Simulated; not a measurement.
**TiNbC2(001) (R-3m bulk, slab 14 Å thick): what a tunnelling microscope would see**

Aim: relax TiNbC2(001) (R-3m bulk, slab 14 Å thick), then simulate its STM images at several biases.

Computed with an electronic-structure code (DFT PBE, scalar-relativistic, plane waves, PAW, unless a step's input says otherwise).

### 1 The structure to begin with

The structure is trigonal, space group P3m1 (No. 156). The conventional cell has a = 3.130 Å, b = 3.130 Å, c = 31.979 Å, α = 90.00°, β = 90.00°, γ = 120.00°. C (site symmetry 3m) is surrounded by 3 Ti at 2.19 Å. Ti (site symmetry 3m) is surrounded by 6 C at 2.19 Å. Around C (site symmetry 3m) lie 3 Ti at 2.19 Å and 3 Nb at 2.23 Å. Around Nb (site symmetry 3m) lie 6 C at 2.23 Å. Only part of the 12 independent sites is listed.

Coordinates:

```
C Ti Nb
1.0
     3.13044    0.00000    0.00000
    -1.56522    2.71104    0.00000
     0.00000    0.00000   31.97874
C Ti Nb
6 3 3
Direct
  0.66667 0.33333 0.28144
  0.00000 0.00000 0.35880
  0.33333 0.66667 0.44081
  0.66667 0.33333 0.51818
  0.00000 0.00000 0.60019
  0.33333 0.66667 0.67756
  0.33333 0.66667 0.32012
  0.00000 0.00000 0.47950
  0.66667 0.33333 0.63887
  0.66667 0.33333 0.39981
  0.33333 0.66667 0.55919
  0.00000 0.00000 0.71856
```

Slab cut from the bulk at the bulk's listed lattice constants, lower half held.

### 2 Relaxing the atoms

input.yaml reads:

```yaml
crystal:
  lattice:
    - [3.13043573, 0.0, 0.0]
    - [-1.56521786, 2.71103687, 0.0]
    - [0.0, 0.0, 31.978736759]
  atoms:
    - { symbol: C, position: [0.66666667, 0.33333333, 0.2814370082] }
    - { symbol: Ti, position: [0.33333333, 0.66666667, 0.3201189685] }
    - { symbol: C, position: [0.0, 0.0, 0.3588009388] }
    - { symbol: Nb, position: [0.66666667, 0.33333333, 0.3998077792] }
    - { symbol: C, position: [0.33333333, 0.66666667, 0.4408146095] }
    - { symbol: Ti, position: [0.0, 0.0, 0.4794965798] }
    - { symbol: C, position: [0.66666667, 0.33333333, 0.5181785501] }
    - { symbol: Nb, position: [0.33333333, 0.66666667, 0.5591853905] }
    - { symbol: C, position: [0.0, 0.0, 0.6001922208] }
    - { symbol: Ti, position: [0.66666667, 0.33333333, 0.6388741911] }
    - { symbol: C, position: [0.33333333, 0.66666667, 0.6775561614] }
    - { symbol: Nb, position: [0.0, 0.0, 0.7185629918] }
basis:
  ecutwfc: 420.0
  fft_grid_basis: typed
kpoints:
  mp_grid: { grid: [9, 9, 1] }
hamiltonian:
  xc: pbe
  pseudopotentials: { kind: paw }
scf:
  occupations: { method: gaussian, width: 0.1 }
output:
  forces: true
  eigenvalues: true
efield:
  axis: 3
  dipole_correction: true
  ramp_width: 0.04
relax:
  adjacent_minimum: "off"
  f_tol: 0.04
  max_steps: 40
  constraints: [{ sites: [0, 1, 2, 3, 4, 5] }]
```

Run with:

```sh
dft run input.yaml --threads 1 --pin off --max-ram 2211MiB --backend cpu --events-out ev --progress --plain --runs-dir out
```

The program printed:

```text
Warning: RAYON_NUM_THREADS=1 ignored (pool sized by the plan → 1); use --threads N
Engine: dft, aarch64-unknown-linux-gnu
Pseudopotentials: kind: paw
Pseudopotential: C, paw, valence charge 4, recommended cutoff 420 eV (normal), C.paw
Pseudopotential: Ti, paw, valence charge 12, recommended cutoff 420 eV (normal), Ti.paw
Pseudopotential: Nb, paw, valence charge 13, recommended cutoff 420 eV (normal), Nb.paw
Functional definition: PBE
  parameter kappa = 0.804
  parameter beta = 0.06672455060314922
  exchange = pbe_x(kappa = kappa, mu = beta*pi^2/3)
  correlation = pbe_c(beta = beta)
Crystal: 12 atoms, lattice volume = 271.395 Å³
Basis set: ecut = 420 eV, 5279 PW (Γ), exchange–correlation on 48×48×432 points (8 copies of the dense FFT grid, shifted against one another)
Bands: 62, of which v1, the nominal top of the filled ones, is band 50 counted from 1 (49 counted from 0)
Symmetry: 6 space group operations
Space group: P3m1 (ITA 156), of the structure as read, at distance tolerance 6.5e-5 Å
k-points: 12 of 81 (time reversal used)
Non-local potential: C, projectors of the file, l = 0: 2, l = 1: 2, l = 2: 1
Non-local potential: Ti, projectors of the file, l = 0: 3, l = 1: 2, l = 2: 3, l = 3: 1
Non-local potential: Nb, projectors of the file, l = 0: 3, l = 1: 2, l = 2: 2, l = 3: 1
PAW form: soft (Blöchl's): semilocal exchange-correlation on the pseudo side does not see the compensation charge
PAW one-centre angular grid: C, 110 points (default); XC on 64 Gauss nodes
PAW one-centre angular grid: Ti, 590 points (default); XC on 64 Gauss nodes
PAW one-centre angular grid: Nb, 590 points (default); XC on 64 Gauss nodes
Initial density: superposition of atomic densities (neutral atoms: chi_scale 0, normalization atom), corrected by the library's trained network
Initial wavefunctions: pseudopotential atomic-orbital guess
Functional: x = pbe(κ = 0.804, μ = 0.2195149727645171), c = pbe(β = 0.06672455060314922)
SCF iter   1: F=—  HF=-22664.404669 eV  |F-HF|=—  |Δ(HF+E_count)|=         —  Δρ=1.01e-2  dr2=1.17e1  ethr=1.77e-3  p=0.106 e·Å  D=7.09e-2 V/Å  ΔV_dip=-2.27 eV  dr2_dipole=3.81e0  V_vac-E_F(+/−)=4.47/6.73 eV  ⟨swp⟩=6.2  Hψ=3375  notcnv=0
efield: sawtooth ramp at fractional position 0.9800 (placed from the atoms, in the widest stretch of the axis that holds none; the zero of the levels goes with the place), width 0.0400; the density the first Hamiltonian is built on has a dipole p = 0.106 e·Å; the dipole correction subtracts the counter field D = 7.09e-2 V/Å, which shifts the + side's vacuum level by -2.27 eV against the − side's; the planar-averaged density in the ramp window peaks in size at 1.9e-5 e/Å³
preconditioner: auto → LDOS  [metal: Δε(μ)=0.030 eV  Ē_g=6.517 eV  σ=0.100 eV  W_gap=0.16  n_scr=22 (ndim 8)  ℏωp=16.1 eV  f_vac=0.462  D(μ)=8.54/eV (n_scr^D=54)  β→1.0]
SCF iter   2: F=—  HF=-22664.245146 eV  |F-HF|=—  |Δ(HF+E_count)|=   1.60e-1  Δρ=5.04e-3  dr2=1.20e0  ethr=1.77e-3  p=0.101 e·Å  D=6.72e-2 V/Å  ΔV_dip=-2.15 eV  dr2_dipole=8.09e-1  V_vac-E_F(+/−)=4.60/6.75 eV  ⟨swp⟩=2.1  Hψ=925  notcnv=0  defer=37
SCF iter   3: F=—  HF=-22664.229301 eV  |F-HF|=—  |Δ(HF+E_count)|=   1.58e-2  Δρ=2.02e-3  dr2=4.12e-1  ethr=1.21e-3  p=0.100 e·Å  D=6.64e-2 V/Å  ΔV_dip=-2.12 eV  dr2_dipole=1.70e-1  V_vac-E_F(+/−)=4.64/6.76 eV  ⟨swp⟩=2.0  Hψ=743  notcnv=0  defer=50
SCF iter   4: F=—  HF=-22664.226478 eV  |F-HF|=—  |Δ(HF+E_count)|=   2.82e-3  Δρ=8.75e-4  dr2=1.71e-2  ethr=4.16e-4  p=0.099 e·Å  D=6.60e-2 V/Å  ΔV_dip=-2.11 eV  dr2_dipole=5.54e-4  V_vac-E_F(+/−)=4.67/6.78 eV  ⟨swp⟩=1.1  Hψ=700  notcnv=0  defer=52
SCF iter   5: F=—  HF=-22664.224706 eV  |F-HF|=—  |Δ(HF+E_count)|=   1.77e-3  Δρ=5.03e-4  dr2=9.85e-3  ethr=1.73e-5  p=0.100 e·Å  D=6.66e-2 V/Å  ΔV_dip=-2.13 eV  dr2_dipole=8.64e-3  V_vac-E_F(+/−)=4.66/6.79 eV  ⟨swp⟩=2.0  Hψ=1049  notcnv=0  defer=42
SCF iter   6: F=—  HF=-22664.224668 eV  |F-HF|=—  |Δ(HF+E_count)|=   3.82e-5  Δρ=3.33e-4  dr2=2.28e-3  ethr=9.95e-6  p=0.100 e·Å  D=6.69e-2 V/Å  ΔV_dip=-2.14 eV  dr2_dipole=1.75e-3  V_vac-E_F(+/−)=4.65/6.79 eV  ⟨swp⟩=1.2  Hψ=696  notcnv=0  defer=42
SCF iter   7: F=—  HF=-22664.224646 eV  |F-HF|=—  |Δ(HF+E_count)|=   2.15e-5  Δρ=1.39e-4  dr2=1.15e-4  ethr=2.31e-6  p=0.101 e·Å  D=6.71e-2 V/Å  ΔV_dip=-2.15 eV  dr2_dipole=2.93e-5  V_vac-E_F(+/−)=4.64/6.79 eV  ⟨swp⟩=1.8  Hψ=712  notcnv=0  defer=42
SCF iter   8: F=—  HF=-22664.224661 eV  |F-HF|=—  |Δ(HF+E_count)|=   1.50e-5  Δρ=8.31e-5  dr2=6.72e-5  ethr=1.16e-7  p=0.101 e·Å  D=6.71e-2 V/Å  ΔV_dip=-2.15 eV  dr2_dipole=2.01e-5  V_vac-E_F(+/−)=4.64/6.79 eV  ⟨swp⟩=2.2  Hψ=1131  notcnv=0  defer=42
SCF iter   9: F=-22664.224657 eV  HF=-22664.224658 eV  |F-HF|=1.03e-6  |Δ(HF+E_count)|=   3.15e-6  Δρ=2.35e-5  dr2=2.50e-6  ethr=4.04e-8  p=0.101 e·Å  D=6.71e-2 V/Å  ΔV_dip=-2.15 eV  dr2_dipole=1.50e-7  V_vac-E_F(+/−)=4.64/6.78 eV  ⟨swp⟩=13.2  Hψ=3218  notcnv=0
SCF 1 converged in 9 iterations: F = -22664.224657 eV  dr2 = 2.50e-6
relax step   1: F+E_penalty+E_count = -22664.22465704 eV  Δ(F+E_penalty+E_count) = +0.000e0 eV  max|allowed force component| = 1.995e0 eV/Å  Δτ_max = 0.0000 Å  (9 SCF iters, dr2 threshold 4.00e-5 eV, accepted)
[... 12 lines left out ...]
relax step   2: F+E_penalty+E_count = -22664.37982050 eV  Δ(F+E_penalty+E_count) = -1.552e-1 eV  max|allowed force component| = 1.257e0 eV/Å  Δτ_max = 0.1948 Å  (6 SCF iters, dr2 threshold 1.00e-4 eV, accepted)
[... 8 lines left out ...]
relax step   3: F+E_penalty+E_count = -22664.41988575 eV  Δ(F+E_penalty+E_count) = -4.007e-2 eV  max|allowed force component| = 4.550e-1 eV/Å  Δτ_max = 0.0468 Å  (5 SCF iters, dr2 threshold 9.88e-5 eV, accepted)
[... 8 lines left out ...]
relax step   4: F+E_penalty+E_count = -22664.43295886 eV  Δ(F+E_penalty+E_count) = -1.307e-2 eV  max|allowed force component| = 1.992e-1 eV/Å  Δτ_max = 0.0295 Å  (5 SCF iters, dr2 threshold 2.71e-5 eV, accepted)
[... 8 lines left out ...]
relax step   5: F+E_penalty+E_count = -22664.43571991 eV  Δ(F+E_penalty+E_count) = -2.761e-3 eV  max|allowed force component| = 1.355e-2 eV/Å  Δτ_max = 0.0196 Å  (5 SCF iters, dr2 threshold 5.20e-6 eV, accepted)
[... 7 lines left out ...]
relax step   6: F+E_penalty+E_count = -22664.43572164 eV  Δ(F+E_penalty+E_count) = -1.730e-6 eV  max|allowed force component| = 1.413e-2 eV/Å  Δτ_max = 0.0000 Å  (3 SCF iters, accepted)
SCF converged after 3 iterations
Free energy (F): -22664.435722 eV
Harris-Foulkes:  -22664.435722 eV  (|F-HF|=3.27e-8)
Internal energy: -22664.392017 eV  (E = F + TS)
E sigma→0 (E₀):  -22664.413869 eV
Entropy (-TS):   -0.043704 eV (-3.642 meV/atom)
Fermi energy:    5.018167 eV
Dipole field:    D = 0.070509 V/Å  (p = 0.105751 e·Å, saw-weighted, corrected)
Work function:   Φ+ = 4.5186 eV   Φ− = 6.7734 eV
Levels:          The Fermi level and band energies are counted from a zero that moves with the ramp; work functions are not
--- Per-component energies (eV) ---
  E_band       = -1585.535366
  E_kinetic    = 2524.621786
  E_local      = -159180.277151  (includes V_loc(G=0)·N_el)
  E_nonlocal   = 531.612987
  E_hartree    = 78385.295708
  E_xc         = -1110.694014
  E_vxc        = -1366.625543  (∫ρ·V_xc dr)
  E_paw        = -12949.602381  (= ΣΔE_a)
  E_vpaw       = -863.253000  (= ΣTr[D̂ρ^β])
  E_aug_tail   = 0.000401  (compensation charges beyond the density's cutoff)
  E_efield     = 0.003728  (sawtooth field / dipole correction)
  E_vefield    = -2.245015  (∫n·V_field dr)
  E_ewald      = 69134.646919
  E_smearing   = -0.043704  (= −TS)
  E_closure    = -0.000000  (closes the sum)
  Σ components = -22664.435722   (vs F -22664.435722, Δ=0.00e0)
--- Forces (eV/Å), atoms counted from 1 ---
  atom   1  C     -0.00000000    -0.00000000     1.36572953
  atom   2  Ti    -0.00000000    -0.00000000    -1.11111036
  atom   3  C     -0.00000000    -0.00000000     0.00383606
  atom   4  Nb    -0.00000000    -0.00000000    -0.19075628
  atom   5  C      0.00000000     0.00000000    -0.02190908
  atom   6  Ti     0.00000000    -0.00000000    -0.03958232
  atom   7  C     -0.00000000    -0.00000000    -0.00218202
  atom   8  Nb    -0.00000000     0.00000000     0.00214563
  atom   9  C     -0.00000000     0.00000000     0.01301937
  atom  10  Ti    -0.00000000    -0.00000000    -0.01413050
  atom  11  C      0.00000000     0.00000000    -0.00907358
  atom  12  Nb    -0.00000000    -0.00000000     0.00400858
  max |Σ_I F_I| component: 4.98e-6 eV/Å
--- Band table (eV; the first three rows and the last of 12) ---
  k-point 0: bands = ["-52.2133", "-51.9622", "-51.3348", "-50.5212", "-50.3664", "-49.9958", "-28.5627", "-28.3622", "-28.3247", "-28.3247", "-28.0749", "-28.0749", "-27.6642", "-27.4669", "-27.4669", "-26.6781", "-26.5131", "-26.3136", "-26.3136", "-26.2478", "-26.1586", "-26.1586", "-25.7375", "-25.7375", "-7.8629", "-7.3635", "-6.6376", "-5.8943", "-5.0527", "-4.0745", "-1.5332", "-0.5303", "0.6309", "0.8485", "0.8485", "1.2741", "1.2741", "1.7832", "1.7832", "2.1312", "2.9658", "2.9658", "3.4484", "4.0143", "4.0143", "4.4356", "4.5957", "4.6095", "4.6095", "5.2452", "5.2452", "5.5140", "5.5140", "5.8442", "5.8529", "5.8529", "6.3816", "6.5420", "6.5420", "6.8028", "6.8028", "7.0516"]
[... 3 lines left out ...]
--- Relaxed structure (6 steps of the walk, 6 accepted, 0 SCFs on fresh bases) ---
  F+E_penalty+E_count = -22664.43572164 eV   max|allowed force component| = 1.413e-2 eV/Å
  atoms:
    - { symbol: C, position: [0.6666666666666666, 0.3333333333333333, 0.2814370082] }
    - { symbol: Ti, position: [0.3333333333333333, 0.6666666666666666, 0.32011896850000005] }
    - { symbol: C, position: [0.0, 0.0, 0.3588009388000001] }
    - { symbol: Nb, position: [0.6666666666666666, 0.3333333333333333, 0.39980777920000005] }
    - { symbol: C, position: [0.3333333333333333, 0.6666666666666666, 0.4408146095000001] }
    - { symbol: Ti, position: [0.0, 0.0, 0.4794965798000001] }
    - { symbol: C, position: [0.6666666666666666, 0.3333333333333333, 0.5184145261064541] }
    - { symbol: Nb, position: [0.3333333333333333, 0.6666666666666666, 0.5597921892059355] }
    - { symbol: C, position: [-2.9087136481985093e-19, -3.0967782415079916e-28, 0.5994228149545866] }
    - { symbol: Ti, position: [0.6666666666666666, 0.3333333333333333, 0.6372418973168741] }
    - { symbol: C, position: [0.3333333333333333, 0.6666666666666666, 0.6786287594926652] }
    - { symbol: Nb, position: [-2.0214618565197407e-18, -2.1524606021912516e-27, 0.7132158701620551] }
```

Wall time 1.9 min (1 thread of Arm Neoverse V2, shared host); peak memory 0.55 GiB.

Relaxation path:

```
step  energy from step 1 (eV/cell)  largest force component (eV/Å)
   1                        0.0000                          1.9949
   2                       -0.1552                          1.2574
   3                       -0.1952                          0.4550
   4                       -0.2083                          0.1992
   5                       -0.2111                          0.0136
   6                       -0.2111                          0.0141
```

Step 1 is the start.

The cell repeats along c, and a dipole correction in the vacuum removes the field between the copies.

Atoms 1, 2, 3, 4, 5, 6 (counted from 1; the input counts from 0) are held at their places.

This gives work function 4.52 eV (top face), 6.77 eV (bottom face); dipole along +c 0.106 e·Å per cell.

(Continued in part 2 of 2.)
